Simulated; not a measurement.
# GaPH2+ (quartet): one geometry, many settings

What do other methods and options give for GaPH2+ (quartet) at this geometry, and how long do they take?

The runs use an electronic-structure code, Gaussian basis; the settings change from run to run.

52 further runs of the same task are left out: 16 for a known fault of the program, 17 that didn't finish, 19 set aside as unsound or not needed.

### Step 1. The geometry

The geometry is a PBE0/def2-TZVP stationary point (not a proven minimum) of the parent state, kept for this charge and spin. No spin-orbit coupling is included. The filled d shell of Ga may be among the frozen orbitals whatever the setting's name suggests; the logs give the count.

4 atoms, charge 1, spin multiplicity 4.

Atoms are counted from 1 here; the program's logs count them from 0.

Bond lengths: P1–Ga2 2.322 Å, Ga2–H3 1.571 Å, Ga2–H4 1.571 Å. Angles: P1–Ga2–H3 119.7°, P1–Ga2–H4 119.7°, H3–Ga2–H4 120.7°.

Geometry (Å):

```
P     0.0000    0.0000    1.6372
Ga    0.0000    0.0000   -0.6850
H     0.0000   -1.3650   -1.4625
H     0.0000    1.3650   -1.4625
```

### Step 2. HF/cc-pVDZ

Contents of in.yaml:

```yaml
crystal:
  periodic: [false, false, false]
  atoms:
    - {symbol: P, position_ang: [0.000000, 0.000000, 1.637183]}
    - {symbol: Ga, position_ang: [0.000000, 0.000000, -0.685019]}
    - {symbol: H, position_ang: [0.000000, -1.364953, -1.462469]}
    - {symbol: H, position_ang: [0.000000, 1.364953, -1.462469]}
basis:
  gaussian: {orbitals: cc-pVDZ}
total_charge: 1
magnetization: {spin_polarized: false, initial_magnetization: 3}
hamiltonian: {xc: hf}
output: {forces: true, orbitals: {seedname: orbitals}}
```

Started as:

```console
> dft run in.yaml --threads 1 --pin off --events-out ev --progress --plain --max-ram 2393MiB
```

Standard output:

```text
Functional definition: HF
  name "HF"
  cite "Fock, Z. Phys. 61, 126 (1930) doi:10.1007/BF01340294"
  parent pbe
  exchange = exact_x
  correlation = 0
600 factors; integrals over basis functions are off by at most 8.0e-4 eV
mean field evaluation 1: about -61626.7355 eV, gradient 7.9e0 eV
mean field evaluation 2: about -61626.7411 eV, gradient 7.9e0 eV
mean field evaluation 4: about -61627.6833 eV, gradient 8.3e-1 eV
mean field evaluation 8: about -61627.7041 eV, gradient 5.2e-3 eV
mean field evaluation 16: about -61624.9887 eV, gradient 1.4e0 eV
mean field -61627.70411378 eV, -2264.7763534232 hartree, gradient 1.6e-5 eV, S^2 3.750000; 0 other end points of the search recorded, 0 dependent functions left out
the calculation of the forces begins
reference -61627.70411378 eV, -2264.7763534232 hartree; 25, 22 occupied and 30, 33 virtual orbitals, 600 factors
Total energy: -61627.70411378 eV, -2264.7763534232 hartree
Atom 0 at     0.000000     0.000000     1.637183 Å, force    -0.000000    -0.000000     2.003709 eV/Å
Atom 1 at     0.000000     0.000000    -0.685019 Å, force    -0.000000    -0.000000    -3.706665 eV/Å
Atom 2 at     0.000000    -1.364953    -1.462469 Å, force     0.000000    -0.068444     0.851478 eV/Å
Atom 3 at     0.000000     1.364953    -1.462469 Å, force     0.000000     0.068444     0.851478 eV/Å
Dipole moment:     0.000000     0.000000     0.601616 e Å
```

It took 3.2 s on 1 thread of AMD EPYC, shared host.

### Step 3. BCCD on ROHF/cc-pVDZ

in.yaml: that of step 2 with these lines changed.

```diff
@@ -8,6 +8,6 @@
 basis:
-  gaussian: {orbitals: cc-pVDZ}
+  gaussian: {orbitals: cc-pVDZ, fitting: {mean_field: def2-universal-jkfit}}
 total_charge: 1
 magnetization: {spin_polarized: false, initial_magnetization: 3}
-hamiltonian: {xc: hf}
-output: {forces: true, orbitals: {seedname: orbitals}}
+correlation: {method: bccd, electrons: valence, diis_vectors: 12}
+output: {forces: true}
```

The command is unchanged.

Standard output, shortened:

```text
Functional definition: HF
  name "HF"
  cite "Fock, Z. Phys. 61, 126 (1930) doi:10.1007/BF01340294"
  parent pbe
[...]
430 factors; integrals over basis functions are off by at most 3.7e-1 eV
[...]
mean field -61627.70168645 eV, -2264.7762642205 hartree, gradient 2.9e-6 eV, S^2 3.750000; 3 other end points of the search recorded, 0 dependent functions left out
[...]
determinant -61627.70168645 eV, -2264.7762642205 hartree, with singles and doubles -61632.50608282 eV, -2264.9528225305 hartree
determinant -61625.01112466 eV, -2264.6773878985 hartree, with singles and doubles -61630.34229271 eV, -2264.8733047108 hartree
14 core orbitals not correlated: weight in the atoms' cores, before any rotation towards them, 1.000 or more for the frozen orbitals, at most 0.000 for the correlated occupied ones
reference -61627.70168645 eV, -2264.7762642205 hartree; 11, 8 occupied and 30, 33 virtual orbitals, 430 factors
second order -3.81875939 eV of doubles, -0.01595857 eV of singles
cycle   1  -4.80114653 eV  change    3.2e-3 eV  update   7.4e-3
[...]
cycle  10  -4.79688852 eV  change    1.1e-6 eV  update   1.3e-6
[...]
Total energy: -61632.49857497 eV, -2264.9525466220 hartree
Atom 0 at     0.000000     0.000000     1.637183 Å, force     0.000000    -0.000000     1.809116 eV/Å
Atom 1 at     0.000000     0.000000    -0.685019 Å, force    -0.000000     0.000000    -3.266613 eV/Å
Atom 2 at     0.000000    -1.364953    -1.462469 Å, force     0.000000    -0.191775     0.728749 eV/Å
Atom 3 at     0.000000     1.364953    -1.462469 Å, force    -0.000000     0.191775     0.728749 eV/Å
Dipole moment:     0.000000     0.000000     0.480808 e Å
```

Wall time 26 s (1 thread of AMD EPYC, shared host).

From the report: correlation -4.7969 eV; largest double amplitude 0.04.

### Step 4. CASSCF(5,7)/cc-pVDZ

in.yaml: that of step 3 with these lines changed.

```diff
@@ -8,6 +8,5 @@
 basis:
-  gaussian: {orbitals: cc-pVDZ, fitting: {mean_field: def2-universal-jkfit}}
+  gaussian: {orbitals: cc-pVDZ}
 total_charge: 1
 magnetization: {spin_polarized: false, initial_magnetization: 3}
-correlation: {method: bccd, electrons: valence, diis_vectors: 12}
-output: {forces: true}
+correlation: {active_space: {window: {electrons: 5, orbitals: 7}}}
```

Same command.

Standard output:

```text
Functional definition: HF
  name "HF"
  cite "Fock, Z. Phys. 61, 126 (1930) doi:10.1007/BF01340294"
  parent pbe
  exchange = exact_x
  correlation = 0
600 factors; integrals over basis functions are off by at most 8.0e-4 eV
mean field evaluation 1: about -61626.7355 eV, gradient 7.9e0 eV
mean field evaluation 2: about -61626.7411 eV, gradient 7.9e0 eV
mean field evaluation 4: about -61627.6833 eV, gradient 8.3e-1 eV
mean field evaluation 8: about -61627.7041 eV, gradient 5.2e-3 eV
mean field evaluation 16: about -61625.0139 eV, gradient 6.1e-5 eV
mean field evaluation 32: about -61625.0139 eV, gradient 6.8e-5 eV
mean field -61627.70411378 eV, -2264.7763534232 hartree, gradient 5.4e-6 eV, S^2 3.750000; 3 other end points of the search recorded, 0 dependent functions left out
reference -61627.70411378 eV, -2264.7763534232 hartree; 25, 22 occupied and 30, 33 virtual orbitals, 600 factors
state -61628.41111324 eV, -2264.8023351743 hartree
Total energy: -61628.41111324 eV, -2264.8023351743 hartree
```

Wall time 40 s (1 thread of AMD EPYC, shared host).

From the report: 245 determinants; active occupations 1.96, 1.00, 1.00, 1.00, 0.03, 0.01, 0.01.

### Step 5. NEVPT2(3,4)/cc-pVDZ

in.yaml: that of step 4 with these lines changed.

```diff
@@ -8,5 +8,7 @@
 basis:
-  gaussian: {orbitals: cc-pVDZ}
+  gaussian: {orbitals: cc-pVDZ, fitting: {mean_field: def2-universal-jkfit}}
 total_charge: 1
 magnetization: {spin_polarized: false, initial_magnetization: 3}
-correlation: {active_space: {window: {electrons: 5, orbitals: 7}}}
+correlation: {method: sc_nevpt2, electrons: valence, active_space: {window: {electrons: 3, orbitals: 4}, states: [{multiplicity: 4, weights: [1, 1, 1, 0.5]}]}}
+accuracy: high
+output: {forces: true}
```

Launched as before.

Standard output, shortened:

```text
Functional definition: HF
  name "HF"
  cite "Fock, Z. Phys. 61, 126 (1930) doi:10.1007/BF01340294"
  parent pbe
[...]
430 factors; integrals over basis functions are off by at most 3.7e-1 eV
[...]
mean field -61627.70168649 eV, -2264.7762642220 hartree, gradient 1.8e-8 eV, S^2 3.750000; 3 other end points of the search recorded, 0 dependent functions left out
reference -61627.70168649 eV, -2264.7762642220 hartree; 25, 22 occupied and 30, 33 virtual orbitals, 430 factors
state -61627.07722521 eV, -2264.7533156933 hartree
state -61621.07404097 eV, -2264.5327027414 hartree
state -61620.37122880 eV, -2264.5068748706 hartree
state -61619.94329398 eV, -2264.4911485561 hartree
state -61627.07722521 eV, -2264.7533156933 hartree; corrected -61631.72011674 eV, -2264.9239388098 hartree
state -61621.07404097 eV, -2264.5327027414 hartree; corrected -61625.51064317 eV, -2264.6957448650 hartree
state -61620.37122880 eV, -2264.5068748706 hartree; corrected -61624.89467239 eV, -2264.6731083564 hartree
state -61619.94329398 eV, -2264.4911485561 hartree; corrected -61624.50568322 eV, -2264.6588132681 hartree
[...]
Total energy: -61626.96522112 eV, -2264.7491996187 hartree
Atom 0 at     0.000000     0.000000     1.637183 Å, force    -0.000000    -0.000000     1.819971 eV/Å
Atom 1 at     0.000000     0.000000    -0.685019 Å, force     0.000000     0.000000    -3.605018 eV/Å
Atom 2 at     0.000000    -1.364953    -1.462469 Å, force    -0.000000    -0.506629     0.892523 eV/Å
Atom 3 at     0.000000     1.364953    -1.462469 Å, force     0.000000     0.506629     0.892523 eV/Å
Dipole moment:     0.000000     0.000000     1.035880 e Å
```

Run time: 12 s. Hardware: 1 thread of AMD EPYC, shared host.

From the report: 2 determinants; active occupations (of the averaged states) 0.86, 0.71, 0.71, 0.71.

### Step 6. All runs side by side

Where basis and cores are those of an earlier UCCSDT(Q)/cc-pVDZ run (-61632.0800 eV), and the state is the same kind, the miss against it is given.

| level | correlated | functions | energy (eV) | from UCCSDT(Q) (meV) | time |
| --- | --- | --- | --- | --- | --- |
| HF/cc-pVDZ |  | 55 | -61627.7041 | 4375.9 | 3.2 s |
| BCCD on ROHF/cc-pVDZ | valence | 55 | -61632.4986 |  | 26 s |
| CASSCF(5,7)/cc-pVDZ |  | 55 | -61628.4111 | 3668.9 | 40 s |
| NEVPT2(3,4)/cc-pVDZ (mean of several states) | valence | 55 | -61626.9652 |  | 12 s |

### Step 7. Summary of results

```
quantity                      value
    runs                          4
quickest          HF/cc-pVDZ, 3.2 s
 slowest  CASSCF(5,7)/cc-pVDZ, 40 s
```

What this shows: Total energies in different bases, with other cores or another treatment of relativity can't be set against each other. CASSCF(5,7)/cc-pVDZ took 12 times as long as HF/cc-pVDZ; the jobs differ in more than the method. Hartree-Fock, CASSCF and CASCI lack dynamic correlation by design.
